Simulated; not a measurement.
# CO on a SiC(100) slab cut from the F-43m phase: a line through a two-coordinate scan, part 2 of 2

How does the energy of CO on a SiC(100) slab cut from the F-43m phase (24 atoms of substrate and one adsorbate in a 2 × 2 cell) vary with distance C25-O26, at height of the CO axis above the plane of Si21 = 1.44 Å?

DFT PBE, scalar-relativistic, plane waves, PAW.

**6. Point (1.885 Å, 1.44 Å)**

The COD entry's cell or inner coordinates are ideal or old and differ from later refinements, so a difference from it is no clean test against experiment.

Contents of input.yaml:

```yaml
crystal:
  lattice:
    - [6.1934779796, 0.0, 0.0]
    - [0.0, 6.1934779796, 0.0]
    - [0.0, 0.0, 23.4699133999]
  atoms:
    - { symbol: C, position: [0.0, 0.25, 0.1704309655] }
    - { symbol: C, position: [0.0, 0.75, 0.1704309655] }
    - { symbol: C, position: [0.5, 0.25, 0.1704309655] }
    - { symbol: C, position: [0.5, 0.75, 0.1704309655] }
    - { symbol: Si, position: [0.25, 0.25, 0.2170805867] }
    - { symbol: Si, position: [0.25, 0.75, 0.2170805867] }
    - { symbol: Si, position: [0.75, 0.25, 0.2170805867] }
    - { symbol: Si, position: [0.75, 0.75, 0.2170805867] }
    - { symbol: C, position: [0.25, 0.0, 0.2637302078] }
    - { symbol: C, position: [0.25, 0.5, 0.2637302078] }
    - { symbol: C, position: [0.75, 0.0, 0.2637302078] }
    - { symbol: C, position: [0.75, 0.5, 0.2637302078] }
    - { symbol: Si, position: [0.0, 0.0, 0.3093160655] }
    - { symbol: Si, position: [0.0, 0.5, 0.3093160655] }
    - { symbol: Si, position: [0.5, 0.0, 0.3093160655] }
    - { symbol: Si, position: [0.5, 0.5, 0.3093160655] }
    - { symbol: C, position: [0.0, 0.25, 0.3562061165] }
    - { symbol: C, position: [0.0, 0.75, 0.3562061165] }
    - { symbol: C, position: [0.5, 0.25, 0.3562061165] }
    - { symbol: C, position: [0.5, 0.75, 0.3562061165] }
    - { symbol: Si, position: [0.25, 0.25, 0.4034916209] }
    - { symbol: Si, position: [0.25, 0.75, 0.4034916209] }
    - { symbol: Si, position: [0.75, 0.25, 0.4034916209] }
    - { symbol: Si, position: [0.75, 0.75, 0.4034916209] }
    - { symbol: C, position: [0.5978237909, 0.75, 0.4648467685] }
    - { symbol: O, position: [0.9021762091, 0.75, 0.4648467685] }
basis:
  ecutwfc: 420
kpoints:
  mp_grid: { grid: [5, 5, 1] }
hamiltonian:
  xc: pbe
  pseudopotentials: { kind: paw, paw: { folder: soft_1 } }
scf:
  occupations: { method: gaussian, width: 0.05 }
output:
  forces: true
  eigenvalues: true
efield:
  axis: 3
  dipole_correction: true
  ramp_width: 0.04
```

Launch:

```console
$ dft run input.yaml --threads 2 --pin off --max-ram 6144MiB --backend cpu --events-out ev --progress --plain --runs-dir out
```

Log, cut to the lines that bear on the results:

```text
[...]
SCF converged after 17 iterations
Free energy (F): -11433.566123 eV
[...]
E sigma→0 (E₀):  -11433.549588 eV
Entropy (-TS):   -0.033069 eV (-1.272 meV/atom)
Fermi energy:    -1.926957 eV
Dipole field:    D = 0.032853 V/Å  (p = 0.163452 e·Å, saw-weighted, corrected)
Work function:   Φ+ = 6.5466 eV   Φ− = 7.3176 eV
Levels:          The Fermi level and band energies are counted from a zero that moves with the ramp; work functions are not
[...]
--- Forces (eV/Å), atoms counted from 1 ---
  atom   1  C      0.03475516     0.00000000     2.05069760
  atom   2  C      0.03151348     0.00000000     1.98581323
  atom   3  C     -0.04121519     0.00000000     1.98073959
  atom   4  C     -0.03164968     0.00000000     1.98598025
  atom   5  Si     0.04296384     0.00000000    -2.20925371
  atom   6  Si    -0.01651935     0.00000000    -2.20898685
  atom   7  Si     0.00803874     0.00000000    -2.17871844
  atom   8  Si    -0.00317891     0.00000000    -2.21331574
[...]
--- Band table (eV; the first three rows and the last of 9) ---
[...]
```

Run time: 95 s. Hardware: 2 threads of Arm Neoverse N1, shared host; peak memory 1.3 GiB.

Read from this run: work function 6.55 eV (top face), 7.32 eV (bottom face); dipole along +c 0.163 e·Å per cell.

**7. Point (2.239 Å, 1.44 Å)**

input.yaml, as its differences from that of step 6:

```diff
@@ -30,4 +30,4 @@
     - { symbol: Si, position: [0.75, 0.75, 0.4034916209] }
-    - { symbol: C, position: [0.5978237909, 0.75, 0.4648467685] }
-    - { symbol: O, position: [0.9021762091, 0.75, 0.4648467685] }
+    - { symbol: C, position: [0.569245341, 0.75, 0.4648467685] }
+    - { symbol: O, position: [0.930754659, 0.75, 0.4648467685] }
 basis:
```

Launch:

```console
$ dft run input.yaml --threads 2 --pin off --max-ram 6144MiB --backend cpu --events-out ev --progress --plain --runs-dir out
```

Log, cut to the lines that bear on the results:

```text
Warning: RAYON_NUM_THREADS=2 ignored (pool sized by the plan → 2); use --threads N
[...]
[... 5 set-up lines as earlier in the session ...]
[...]
Crystal: 26 atoms, lattice volume = 900.286 Å³
Basis set: ecut = 420 eV, 17611 PW (Γ), exchange–correlation on 90×90×320 points (8 copies of the dense FFT grid, shifted against one another)
Bands: 79, of which v1, the nominal top of the filled ones, is band 53 counted from 1 (52 counted from 0)
[... 2 set-up lines as earlier in the session ...]
k-points: 9 of 25 (time reversal used)
[...]
SCF converged after 16 iterations
Free energy (F): -11433.484826 eV
[...]
E sigma→0 (E₀):  -11433.470753 eV
Entropy (-TS):   -0.028146 eV (-1.083 meV/atom)
Fermi energy:    -1.982131 eV
Dipole field:    D = 0.026037 V/Å  (p = 0.129539 e·Å, saw-weighted, corrected)
Work function:   Φ+ = 6.7065 eV   Φ− = 7.3176 eV
Levels:          The Fermi level and band energies are counted from a zero that moves with the ramp; work functions are not
[...]
--- Forces (eV/Å), atoms counted from 1 ---
  atom   1  C      0.03136100     0.00000000     2.04867640
  atom   2  C      0.02867706     0.00000000     2.00543539
  atom   3  C     -0.03976877     0.00000000     1.99169367
  atom   4  C     -0.02621730     0.00000000     1.99962710
  atom   5  Si     0.02866095     0.00000000    -2.22223990
  atom   6  Si    -0.02768926     0.00000000    -2.23108610
  atom   7  Si     0.00765278     0.00000000    -2.20104067
  atom   8  Si     0.00942488     0.00000000    -2.25042081
[...]
--- Band table (eV; the first three rows and the last of 9) ---
[...]
```

It took 92 s on 2 threads of Arm Neoverse N1, shared host; peak memory 1.3 GiB.

This gives work function 6.71 eV (top face), 7.32 eV (bottom face); dipole along +c 0.130 e·Å per cell.

**8. Point (2.625 Å, 1.44 Å)**

input.yaml, as its differences from that of step 7:

```diff
@@ -30,4 +30,4 @@
     - { symbol: Si, position: [0.75, 0.75, 0.4034916209] }
-    - { symbol: C, position: [0.569245341, 0.75, 0.4648467685] }
-    - { symbol: O, position: [0.930754659, 0.75, 0.4648467685] }
+    - { symbol: C, position: [0.5380835285, 0.75, 0.4648467685] }
+    - { symbol: O, position: [0.9619164715, 0.75, 0.4648467685] }
 basis:
```

Launch:

```console
$ dft run input.yaml --threads 2 --pin off --max-ram 6144MiB --backend cpu --events-out ev --progress --plain --runs-dir out
```

Log, cut to the lines that bear on the results:

```text
[...]
SCF converged after 16 iterations
Free energy (F): -11433.647958 eV
[...]
E sigma→0 (E₀):  -11433.636141 eV
Entropy (-TS):   -0.023634 eV (-0.909 meV/atom)
Fermi energy:    -1.975948 eV
Dipole field:    D = 0.027047 V/Å  (p = 0.134567 e·Å, saw-weighted, corrected)
Work function:   Φ+ = 6.6852 eV   Φ− = 7.3200 eV
Levels:          The Fermi level and band energies are counted from a zero that moves with the ramp; work functions are not
[...]
--- Forces (eV/Å), atoms counted from 1 ---
  atom   1  C      0.01941290     0.00000000     2.03631543
  atom   2  C      0.01203761     0.00000000     2.00971193
  atom   3  C     -0.02266692     0.00000000     2.00953227
  atom   4  C     -0.01376515     0.00000000     2.00403189
  atom   5  Si     0.02476048     0.00000000    -2.22793595
  atom   6  Si    -0.03081130     0.00000000    -2.24801348
  atom   7  Si    -0.00884586     0.00000000    -2.21594548
  atom   8  Si     0.02667048     0.00000000    -2.26191142
[...]
--- Band table (eV; the first three rows and the last of 9) ---
[...]
```

Wall time 89 s (2 threads of Arm Neoverse N1, shared host); peak memory 1.3 GiB.

Read from this run: work function 6.69 eV (top face), 7.32 eV (bottom face); dipole along +c 0.135 e·Å per cell.

**9. The run at (3.040 Å, 1.44 Å)**

input.yaml, as its differences from that of step 8:

```diff
@@ -30,4 +30,4 @@
     - { symbol: Si, position: [0.75, 0.75, 0.4034916209] }
-    - { symbol: C, position: [0.5380835285, 0.75, 0.4648467685] }
-    - { symbol: O, position: [0.9619164715, 0.75, 0.4648467685] }
+    - { symbol: C, position: [0.5045805434, 0.75, 0.4648467685] }
+    - { symbol: O, position: [0.9954194566, 0.75, 0.4648467685] }
 basis:
```

Launch:

```console
$ dft run input.yaml --threads 2 --pin off --max-ram 6144MiB --backend cpu --events-out ev --progress --plain --runs-dir out
```

Log, cut to the lines that bear on the results:

```text
[...]
SCF converged after 17 iterations
Free energy (F): -11433.785714 eV
[...]
E sigma→0 (E₀):  -11433.774294 eV
Entropy (-TS):   -0.022841 eV (-0.878 meV/atom)
Fermi energy:    -1.959195 eV
Dipole field:    D = 0.029077 V/Å  (p = 0.144668 e·Å, saw-weighted, corrected)
Work function:   Φ+ = 6.6363 eV   Φ− = 7.3187 eV
Levels:          The Fermi level and band energies are counted from a zero that moves with the ramp; work functions are not
[...]
--- Forces (eV/Å), atoms counted from 1 ---
  atom   1  C      0.00191875     0.00000000     2.02919051
  atom   2  C      0.00091385     0.00000000     2.00855828
  atom   3  C     -0.00218663     0.00000000     2.01770058
  atom   4  C     -0.00141523     0.00000000     2.00663537
  atom   5  Si     0.03208762     0.00000000    -2.22412333
  atom   6  Si    -0.03147193     0.00000000    -2.25693560
  atom   7  Si    -0.03041371     0.00000000    -2.22255809
  atom   8  Si     0.03156528     0.00000000    -2.25868095
[...]
--- Band table (eV; the first three rows and the last of 9) ---
[...]
```

It took 94 s on 2 threads of Arm Neoverse N1, shared host; peak memory 1.3 GiB.

This gives work function 6.64 eV (top face), 7.32 eV (bottom face); dipole along +c 0.145 e·Å per cell.

**10. The line in numbers**

What follows sums up all 2 parts.

| distance C25-O26 (Å) | step | energy (eV) | slope (eV per Å) | work function of the top face (eV) | dipole moment (e·Å) |
| --- | --- | --- | --- | --- | --- |
| 1.040 | 3 | 3.3 | −29.1 | 4.68 | 0.57 |
| 1.140 | 4 | 1.3 | −13.6 | 5.08 | 0.48 |
| 1.309 | 5 | 0.09 | −2.8 | 5.62 | 0.36 |
| 1.571 | – | 0.0 | 0.8 | 6.17 | 0.24 |
| 1.885 | 6 | 0.28 | 0.7 | 6.55 | 0.16 |
| 2.239 | 7 | 0.36 | −0.2 | 6.71 | 0.13 |
| 2.625 | 8 | 0.19 | −0.5 | 6.69 | 0.13 |
| 3.040 | 9 | 0.06 | −0.1 | 6.64 | 0.14 |

Energies count from the lowest point of the line. Rows without a step come from runs not printed here or follow by symmetry. Slopes come from the forces (and the stress, where the cell changes), not from differences of energies.

Of the points computed the energy is lowest at 1.571 Å. The highest point computed, at 1.040 Å, lies 3.3 eV above the lowest. This is one cut through a surface in two coordinates; the map's lowest point lies off it. The runs have no spin polarisation; an open-shell atom or a torn bond's fragment regains its moment more than about 2.3 Å from its partners, so points where that holds lie too high, by up to some tenths of an eV; an intact closed-shell molecule is not affected. The final runs have no spin polarisation, so a magnetic state may lie lower. Where forces pass 15 eV/Å atoms stand far too close, the PAW spheres overlap strongly and those numbers are rough.
